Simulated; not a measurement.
# CaI: energies, forces and stress near the listed structure

A set of self-consistent runs on CaI under moves of single atoms, distortions that keep the symmetry, other functionals, to map its energy surface near the listed cell.

Program: an electronic-structure code. Level of theory: DFT PBEsol, scalar-relativistic, plane waves, PAW. These are calculated values, not measurements.

1 further run of the same task is left out (it didn't finish).

### Step 1. The starting structure

It takes space group P-6m2 (No. 187, hexagonal). The conventional cell has a = 4.147 Å, b = 4.147 Å, c = 4.576 Å, α = 90.00°, β = 90.00°, γ = 120.00°. Around Ca (site symmetry -6m2) lie 6 I at 3.31 Å. Around I (site symmetry -6m2) lie 6 Ca at 3.31 Å.

Structure file:

```
CELL_PARAMETERS angstrom
4.14682 0.00000 0.00000
-2.07341 3.59125 0.00000
0.00000 0.00000 4.57623
ATOMIC_POSITIONS crystal
Ca 0.00000 0.00000 0.50000
I 0.66667 0.33333 0.00000
```

The structure comes from the Materials Project (structure only).

### Step 2. A single atom displaced

What differs from the listed cell: atom 1 (Ca) moved by 0.15 Å.

The input, input.yaml:

```yaml
crystal:
  lattice:
    - [4.1468204634, 0.0, 0.0]
    - [-2.0734102317, 3.5912518662, 0.0]
    - [0.0, 0.0, 4.576229]
  atoms:
    - { symbol: Ca, position: [0.0, 0.0, 0.5327780799] }
    - { symbol: I, position: [0.66666667, 0.33333333, 0.0] }
basis:
  ecutwfc: 420
kpoints:
  mp_grid: { grid: [12, 12, 8] }
hamiltonian:
  xc: pbesol
scf:
  occupations: { method: gaussian, width: 0.1 }
output:
  forces: true
  stress: true
  eigenvalues: true
  populations: true
```

On the command line:

```bash
> dft run input.yaml --threads 1 --pin off --max-ram 1331MiB --backend cpu --events-out ev --progress --plain --runs-dir out
```

Log, shortened:

```text
Warning: RAYON_NUM_THREADS=1 ignored (pool sized by the plan → 1); use --threads N
[...]
Pseudopotentials: kind: paw
Pseudopotential: Ca, paw, valence charge 10, recommended cutoff 420 eV (normal), Ca.paw
Pseudopotential: I, paw, valence charge 17, recommended cutoff 420 eV (normal), I.paw
Functional definition: PBEsol
[...]
Crystal: 2 atoms, lattice volume = 68.150 Å³
Basis set: ecut = 420 eV, 1305 PW (Γ), exchange–correlation on 60×60×64 points (8 copies of the dense FFT grid, shifted against one another)
Bands: 18, of which v1, the nominal top of the filled ones, is band 14 counted from 1 (13 counted from 0)
Symmetry: 6 space group operations
Space group: P3m1 (ITA 156), of the structure as read, at distance tolerance 4.1e-5 Å
k-points: 131 of 1152 (time reversal used)
[...]
SCF iter   1: F=—  HF=-9228.063457 eV  |F-HF|=—  |Δ(HF+E_count)|=         —  Δρ=2.62e-3  dr2=3.68e-3  ethr=1.77e-3  ⟨swp⟩=7.6  Hψ=15402  notcnv=0
[...]
SCF iter   7: F=-9228.062972 eV  HF=-9228.062972 eV  |F-HF|=4.12e-9  |Δ(HF+E_count)|=   3.53e-8  Δρ=3.02e-6  dr2=1.35e-8  ethr=3.70e-10  ⟨swp⟩=7.2  Hψ=11549  notcnv=0
[...]
SCF converged after 7 iterations
Free energy (F): -9228.062972 eV
[...]
E sigma→0 (E₀):  -9228.055769 eV
Entropy (-TS):   -0.014407 eV (-7.203 meV/atom)
Fermi energy:    8.766316 eV
[...]
--- Forces (eV/Å), atoms counted from 1 ---
  atom   1  Ca     0.00000000     0.00000000    -0.26517215
  atom   2  I      0.00000000     0.00000000     0.26506314
[...]
--- Stress (GPa, compression-positive) ---
       -1.576434      -0.000000       0.000000
        0.000000      -1.576434      -0.000000
        0.000000       0.000000      -1.783479
  P = ⅓ Tr σ = -1.6454 GPa (-16.454 kbar)
--- Band table (eV; the first three rows and the last of 131) ---
  k-point 0: bands = ["-38.3166", "-38.3073", "-38.3073", "-38.2712", "-38.2712", "-33.4588", "-14.6070", "-14.5055", "-14.5055", "-6.4073", "3.9344", "5.0941", "5.0941", "7.2955", "9.3219", "10.9866", "10.9866", "11.2405"]
[...]
--- Löwdin populations: 2 sites ---
  site symbol       q [e]
     0     Ca      8.7110
     1      I     17.5668
  spilling = 0.026749 (of n_electrons = 27.000000)
```

It took 34 s on 1 thread of an x86-64 CPU, shared host; peak memory 0.47 GiB.

By site:

| atom | Löwdin electrons |
| --- | --- |
| Ca1 | 8.71 |
| I2 | 17.57 |

The Löwdin counts miss 0.72 of the 27 electrons, which the atomic orbitals do not span, so they are no charges.

### Step 3. Changed: ecutwfc 800 eV, xc revpbe

input.yaml, as its differences from that of step 2:

```diff
@@ -9,3 +9,3 @@
 basis:
-  ecutwfc: 420
+  ecutwfc: "800 eV"
 kpoints:
@@ -13,3 +13,3 @@
 hamiltonian:
-  xc: pbesol
+  xc: revpbe
 scf:
@@ -18,4 +18,3 @@
   forces: true
+  eigenvalues: true
   stress: true
-  eigenvalues: true
-  populations: true
```

On the command line:

```bash
> dft run input.yaml --threads 1 --pin off --max-ram 1331MiB --backend cpu --events-out ev --progress --plain --runs-dir out
```

Log, shortened:

```text
Warning: RAYON_NUM_THREADS=1 ignored (pool sized by the plan → 1); use --threads N
[...]
[... 3 set-up lines as earlier in the session ...]
Functional definition: revPBE
[...]
Crystal: 2 atoms, lattice volume = 68.150 Å³
Basis set: ecut = 800 eV, 3537 PW (Γ), exchange–correlation on 80×80×90 points (8 copies of the dense FFT grid, shifted against one another)
Bands: 18, of which v1, the nominal top of the filled ones, is band 14 counted from 1 (13 counted from 0)
[... 2 set-up lines as earlier in the session ...]
k-points: 131 of 1152 (time reversal used)
[...]
SCF iter   1: F=—  HF=-9341.214150 eV  |F-HF|=—  |Δ(HF+E_count)|=         —  Δρ=2.49e-3  dr2=3.88e-3  ethr=1.77e-3  ⟨swp⟩=7.8  Hψ=15501  notcnv=0
[...]
SCF iter   7: F=-9341.215597 eV  HF=-9341.215598 eV  |F-HF|=3.79e-8  |Δ(HF+E_count)|=  4.62e-10  Δρ=5.84e-6  dr2=5.70e-8  ethr=3.70e-10  ⟨swp⟩=7.3  Hψ=12006  notcnv=0
[...]
SCF converged after 7 iterations
Free energy (F): -9341.215597 eV
[...]
E sigma→0 (E₀):  -9341.208309 eV
Entropy (-TS):   -0.014577 eV (-7.289 meV/atom)
Fermi energy:    9.008773 eV
[...]
--- Forces (eV/Å), atoms counted from 1 ---
  atom   1  Ca     0.00000000     0.00000000    -0.32068335
  atom   2  I      0.00000000     0.00000000     0.32066541
[...]
--- Stress (GPa, compression-positive) ---
        1.097573       0.000000       0.000000
        0.000000       1.097573       0.000000
        0.000000       0.000000       1.195126
  P = ⅓ Tr σ = 1.1301 GPa (11.301 kbar)
--- Band table (eV; the first three rows and the last of 131) ---
  k-point 0: bands = ["-38.1779", "-38.1680", "-38.1680", "-38.1309", "-38.1309", "-33.5626", "-14.5867", "-14.4833", "-14.4833", "-6.1712", "4.1254", "5.2686", "5.2686", "7.5754", "9.6893", "11.2247", "11.2247", "11.4855"]
[...]
```

Wall time 60 s (1 thread of an x86-64 CPU, shared host); peak memory 0.65 GiB.

| run | ending | energy change | pressure (GPa) | gap (eV) | force (eV/Å) | cycles | time |
| --- | --- | --- | --- | --- | --- | --- | --- |
| step 2 | converged | - | -1.6 | 0.00 | 0.27 | 7 | 34 s |
| variant | converged | not comparable | 1.1 | 0.00 | 0.32 | 7 | 60 s |

A change of functional puts the total energy on another scale; the pressure goes from -1.6 to 1.1 GPa and the largest force goes from 0.27 to 0.32 eV/Å. The cutoff changed too. Cost: 60 s against 34 s.

### Step 4. Forces of step 2

Sizes of the forces (eV/Å): Ca1 0.27, I2 0.27.

### Step 5. A distortion that keeps the symmetry

The change: strain xx, yy, zz, yz, xz, xy = -6.4, -6.4, +2.6, +0.0, +0.0, +0.0 %.

The input, input.yaml:

```yaml
crystal:
  lattice:
    - [3.8815483584, 0.0, 0.0]
    - [-1.9407741792, 3.3615194843, 0.0]
    - [0.0, 0.0, 4.6953482409]
  atoms:
    - { symbol: Ca, position: [0.0, 0.0, 0.5] }
    - { symbol: I, position: [0.66666667, 0.33333333, 0.0] }
basis:
  ecutwfc: 420
kpoints:
  mp_grid: { grid: [12, 12, 10] }
hamiltonian:
  xc: pbesol
scf:
  occupations: { method: gaussian, width: 0.1 }
output:
  forces: true
  stress: true
  eigenvalues: true
  populations: true
```

On the command line:

```bash
> dft run input.yaml --threads 1 --pin off --max-ram 1331MiB --backend cpu --events-out ev --progress --plain --runs-dir out
```

Log, shortened:

```text
Warning: RAYON_NUM_THREADS=1 ignored (pool sized by the plan → 1); use --threads N
[...]
[... 4 set-up lines as earlier in the session ...]
[...]
Crystal: 2 atoms, lattice volume = 61.264 Å³
Basis set: ecut = 420 eV, 1203 PW (Γ), exchange–correlation on 54×54×64 points (8 copies of the dense FFT grid, shifted against one another)
Bands: 18, of which v1, the nominal top of the filled ones, is band 14 counted from 1 (13 counted from 0)
Symmetry: 12 space group operations
Space group: P-6m2 (ITA 187), of the structure as read, at distance tolerance 3.9e-5 Å
k-points: 114 of 1440 (time reversal used)
[...]
SCF converged after 7 iterations
Free energy (F): -9228.059447 eV
[...]
E sigma→0 (E₀):  -9228.052905 eV
Entropy (-TS):   -0.013086 eV (-6.543 meV/atom)
Fermi energy:    9.796655 eV
[...]
--- Forces (eV/Å), atoms counted from 1 ---
  atom   1  Ca     0.00000000     0.00000000     0.00000000
  atom   2  I     -0.00000000     0.00000000     0.00000000
[...]
--- Stress (GPa, compression-positive) ---
        2.533368      -0.000000       0.000000
        0.000000       2.533368       0.000000
        0.000000       0.000000      -1.884114
  P = ⅓ Tr σ = 1.0609 GPa (10.609 kbar)
--- Band table (eV; the first three rows and the last of 114) ---
  k-point 0: bands = ["-37.0630", "-37.0470", "-37.0470", "-36.9913", "-36.9913", "-32.0492", "-13.2163", "-13.0856", "-13.0856", "-5.4367", "4.7588", "6.9004", "6.9004", "8.0795", "11.2192", "12.3280", "12.3280", "12.6744"]
[...]
--- Löwdin populations: 2 sites ---
  site symbol       q [e]
     0     Ca      8.7300
     1      I     17.5646
  spilling = 0.026127 (of n_electrons = 27.000000)
```

Wall time 28 s (1 thread of an x86-64 CPU, shared host); peak memory 0.43 GiB.

By site:

| atom | Löwdin electrons |
| --- | --- |
| Ca1 | 8.73 |
| I2 | 17.56 |

The Löwdin counts miss 0.71 of the 27 electrons, which the atomic orbitals do not span, so they are no charges.

### Step 6. One atom moved

What differs from the listed cell: atom 1 (Ca) moved by 0.04 Å.

The input, input.yaml:

```yaml
crystal:
  lattice:
    - [4.1468204634, 0.0, 0.0]
    - [-2.0734102317, 3.5912518662, 0.0]
    - [0.0, 0.0, 4.576229]
  atoms:
    - { symbol: Ca, position: [0.0062652247, 0.0125304495, 0.5] }
    - { symbol: I, position: [0.66666667, 0.33333333, 0.0] }
basis:
  ecutwfc: 420
kpoints:
  mp_grid: { grid: [12, 12, 8] }
hamiltonian:
  xc: pbesol
scf:
  occupations: { method: gaussian, width: 0.1 }
output:
  forces: true
  stress: true
  eigenvalues: true
```

On the command line:

```bash
> dft run input.yaml --threads 1 --pin off --max-ram 1331MiB --backend cpu --events-out ev --progress --plain --runs-dir out
```

Log, shortened:

```text
Warning: RAYON_NUM_THREADS=1 ignored (pool sized by the plan → 1); use --threads N
[...]
[... 4 set-up lines as earlier in the session ...]
[...]
Crystal: 2 atoms, lattice volume = 68.150 Å³
Basis set: ecut = 420 eV, 1305 PW (Γ), exchange–correlation on 60×60×64 points (8 copies of the dense FFT grid, shifted against one another)
Bands: 18, of which v1, the nominal top of the filled ones, is band 14 counted from 1 (13 counted from 0)
Symmetry: 4 space group operations
Space group: Amm2 (ITA 38), of the structure as read, at distance tolerance 4.1e-5 Å
k-points: 215 of 1152 (time reversal used)
[...]
SCF iter   1: F=—  HF=-9228.081627 eV  |F-HF|=—  |Δ(HF+E_count)|=         —  Δρ=2.65e-3  dr2=3.43e-3  ethr=1.77e-3  ⟨swp⟩=7.7  Hψ=25260  notcnv=0
[...]
SCF iter   6: F=-9228.081225 eV  HF=-9228.081225 eV  |F-HF|=2.77e-8  |Δ(HF+E_count)|=   3.77e-7  Δρ=6.97e-6  dr2=6.65e-8  ethr=3.70e-10  ⟨swp⟩=5.5  Hψ=20772  notcnv=0
[...]
SCF converged after 6 iterations
Free energy (F): -9228.081225 eV
[...]
E sigma→0 (E₀):  -9228.073934 eV
Entropy (-TS):   -0.014582 eV (-7.291 meV/atom)
Fermi energy:    8.765453 eV
[...]
--- Forces (eV/Å), atoms counted from 1 ---
  atom   1  Ca     0.00000000    -0.05734068     0.00000000
  atom   2  I      0.00000000     0.05729017     0.00000000
[...]
--- Stress (GPa, compression-positive) ---
       -1.705311       0.000000       0.000000
        0.000000      -1.850106       0.000000
        0.000000       0.000000      -2.109444
  P = ⅓ Tr σ = -1.8883 GPa (-18.883 kbar)
--- Band table (eV; the first three rows and the last of 215) ---
  k-point 0: bands = ["-38.3109", "-38.3023", "-38.3000", "-38.2641", "-38.2641", "-33.4747", "-14.6191", "-14.5195", "-14.5187", "-6.3988", "3.9469", "5.1137", "5.1281", "7.2732", "9.3063", "10.9675", "11.0472", "11.1711"]
[...]
```

Run time: 42 s. Hardware: 1 thread of an x86-64 CPU, shared host; peak memory 0.56 GiB.

### Step 7. Functional and cell changed: r2SCAN

Against the listed cell: strain xx, yy, zz, yz, xz, xy = -4.5, -4.5, -3.0, +0.0, +0.0, +0.0 %.

The input, input.yaml:

```yaml
crystal:
  lattice:
    - [3.9610014384, 0.0, 0.0]
    - [-1.9805007192, 3.4303278701, 0.0]
    - [0.0, 0.0, 4.4398116135]
  atoms:
    - { symbol: Ca, position: [0.0, 0.0, 0.5] }
    - { symbol: I, position: [0.66666667, 0.33333333, 0.0] }
basis:
  ecutwfc: 500
kpoints:
  mp_grid: { grid: [12, 12, 10] }
hamiltonian:
  xc: r2scan
scf:
  occupations: { method: gaussian, width: 0.1 }
output:
  forces: true
  stress: true
  eigenvalues: true
```

On the command line:

```bash
> dft run input.yaml --threads 1 --pin off --max-ram 1331MiB --backend cpu --events-out ev --progress --plain --runs-dir out
```

Log, shortened:

```text
Warning: RAYON_NUM_THREADS=1 ignored (pool sized by the plan → 1); use --threads N
[...]
[... 1 set-up line as earlier in the session ...]
Pseudopotential: Ca, paw, valence charge 10, recommended cutoff 500 eV (meta_gga), Ca.paw
Pseudopotential: I, paw, valence charge 17, recommended cutoff 500 eV (meta_gga), I.paw
Functional definition: r2SCAN
[...]
Crystal: 2 atoms, lattice volume = 60.326 Å³
Basis set: ecut = 500 eV, 1511 PW (Γ), exchange–correlation on 120×120×144 points (64 copies of the dense FFT grid, shifted against one another)
Bands: 18, of which v1, the nominal top of the filled ones, is band 14 counted from 1 (13 counted from 0)
[... 2 set-up lines as earlier in the session ...]
k-points: 114 of 1440 (time reversal used)
[...]
SCF iter   1: F=—  HF=-9351.806977 eV  |F-HF|=—  |Δ(HF+E_count)|=         —  Δρ=5.41e-3  dr2=2.23e-2  dr2_τ=3.68e-3  ethr=1.77e-3  ⟨swp⟩=7.6  Hψ=13388  notcnv=0
[...]
SCF iter   8: F=-9351.868127 eV  HF=-9351.868127 eV  |F-HF|=1.26e-9  |Δ(HF+E_count)|=   8.09e-8  Δρ=3.61e-6  dr2=1.59e-8  dr2_τ=1.14e-10  ethr=3.70e-10  ⟨swp⟩=7.3  Hψ=10232  notcnv=0
[...]
SCF converged after 8 iterations
Free energy (F): -9351.868127 eV
[...]
E sigma→0 (E₀):  -9351.861084 eV
Entropy (-TS):   -0.014085 eV (-7.043 meV/atom)
Fermi energy:    10.361841 eV
[...]
--- Forces (eV/Å), atoms counted from 1 ---
  atom   1  Ca    -0.00000000     0.00000000     0.00000000
  atom   2  I     -0.00000000     0.00000000     0.00000000
[...]
--- Stress (GPa, compression-positive) ---
        3.858773       0.000000       0.000000
        0.000000       3.858773       0.000000
        0.000000       0.000000       2.210830
  P = ⅓ Tr σ = 3.3095 GPa (33.095 kbar)
--- Band table (eV; the first three rows and the last of 114) ---
  k-point 0: bands = ["-38.0526", "-38.0440", "-38.0440", "-38.0028", "-38.0028", "-33.5827", "-13.8041", "-13.6791", "-13.6791", "-5.8433", "4.9631", "6.4882", "6.4882", "8.9805", "11.7250", "13.0932", "13.0932", "13.3407"]
[...]
```

Wall time 54 s (1 thread of an x86-64 CPU, shared host); peak memory 0.58 GiB.

### Step 8. A single atom displaced

The change: atom 1 (Ca) moved by 0.15 Å.

The input, input.yaml:

```yaml
crystal:
  lattice:
    - [4.1468204634, 0.0, 0.0]
    - [-2.0734102317, 3.5912518662, 0.0]
    - [0.0, 0.0, 4.576229]
  atoms:
    - { symbol: Ca, position: [0.0321527079, -0.0050344561, 0.4915279589] }
    - { symbol: I, position: [0.66666667, 0.33333333, 0.0] }
basis:
  ecutwfc: 420
kpoints:
  mp_grid: { grid: [12, 12, 8] }
hamiltonian:
  xc: pbesol
scf:
  occupations: { method: gaussian, width: 0.1 }
output:
  forces: true
  stress: true
  eigenvalues: true
  populations: true
```

On the command line:

```bash
> dft run input.yaml --threads 1 --pin off --max-ram 1331MiB --backend cpu --events-out ev --progress --plain --runs-dir out
```

Log:

```text
Warning: RAYON_NUM_THREADS=1 ignored (pool sized by the plan → 1); use --threads N
Engine: dft, x86_64-unknown-linux-gnu
[... 4 set-up lines as earlier in the session ...]
  exchange = pbesol_x
  correlation = pbesol_c
Crystal: 2 atoms, lattice volume = 68.150 Å³
Basis set: ecut = 420 eV, 1305 PW (Γ), exchange–correlation on 60×60×64 points (8 copies of the dense FFT grid, shifted against one another)
Bands: 18, of which v1, the nominal top of the filled ones, is band 14 counted from 1 (13 counted from 0)
Symmetry: 1 space group operations
Space group: P1 (ITA 1), of the structure as read, at distance tolerance 4.1e-5 Å
k-points: 580 of 1152 (time reversal used)
Non-local potential: Ca, projectors of the file, l = 0: 3, l = 1: 2, l = 2: 2
Non-local potential: I, projectors of the file, l = 0: 2, l = 1: 2, l = 2: 2, l = 3: 2
PAW form: soft (Blöchl's): semilocal exchange-correlation on the pseudo side does not see the compensation charge
PAW frozen core: Ca, regenerated for the run's functional, and the local potential with it (the file was generated under x = pbe(κ = 0.804, μ = 0.2195149727645171), c = pbe(β = 0.06672455060314922))
PAW frozen core: I, regenerated for the run's functional, and the local potential with it (the file was generated under x = pbe(κ = 0.804, μ = 0.2195149727645171), c = pbe(β = 0.06672455060314922))
PAW one-centre angular grid: Ca, 110 points (default); XC on 64 Gauss nodes
PAW one-centre angular grid: I, 590 points (default); XC on 64 Gauss nodes
Initial density: superposition of atomic densities (neutral atoms: chi_scale 0, normalization atom), corrected by the library's trained network
Initial wavefunctions: pseudopotential atomic-orbital guess
Functional: x = pbesol(κ = 0.804, μ = 0.12345679012345678), c = pbesol(β = 0.046)
SCF iter   1: F=—  HF=-9228.068249 eV  |F-HF|=—  |Δ(HF+E_count)|=         —  Δρ=2.68e-3  dr2=3.75e-3  ethr=1.77e-3  ⟨swp⟩=7.6  Hψ=68268  notcnv=0
preconditioner: auto → Kerker (q_TF=auto, 2.338 Å⁻¹)  [metal: Δε(μ)=0.004 eV  Ē_g=6.358 eV  σ=0.100 eV  W_gap=0.02  n_scr=20 (ndim 8)  ℏωp=11.9 eV  f_vac=0.000  D(μ)=2.92/eV (n_scr^D=22)]
SCF iter   2: F=—  HF=-9228.067609 eV  |F-HF|=—  |Δ(HF+E_count)|=   6.41e-4  Δρ=1.58e-3  dr2=1.38e-3  ethr=1.39e-5  ⟨swp⟩=2.3  Hψ=18166  notcnv=0  defer=22
Error: SIGTERM received: cancelled by the caller after 2 completed SCF iterations
```

It took 44 s on 1 thread of an x86-64 CPU, shared host.

Time ran out before the run ended; nothing from it is used below.

### Step 9. Results

```
step                                  case  energy (meV/atom)  pressure (GPa)  largest force (eV/Å)  gap on the mesh (eV)
   2               a single atom displaced               +0.0            -1.6                  0.27                  0.00
   5  a distortion that keeps the symmetry              +1.4*             1.1                  0.00                  0.00
   6                        one atom moved               -9.1            -1.9                  0.06                  0.00
   7   functional and cell changed: r2SCAN                n/a             3.3                  0.00                  0.00
   8               a single atom displaced            timeout
```

Energies are counted from step 2, with the smearing taken to zero; a star marks another k mesh, which can shift energies by itself, so starred rows don't rank against the others. Other atoms or functionals have another zero of energy (n/a). A gap of 0.00 means none on the mesh at this level.

Among the distorted cells of the listed formula and level the largest force, 0.27 eV/Å, comes in step 2, shared by 2 atoms. The distorted cells of the listed formula and level show no gap on the mesh. The runs treat I without spin-orbit coupling. The final runs have no spin polarisation, so no magnetic state was tried and one may lie lower.
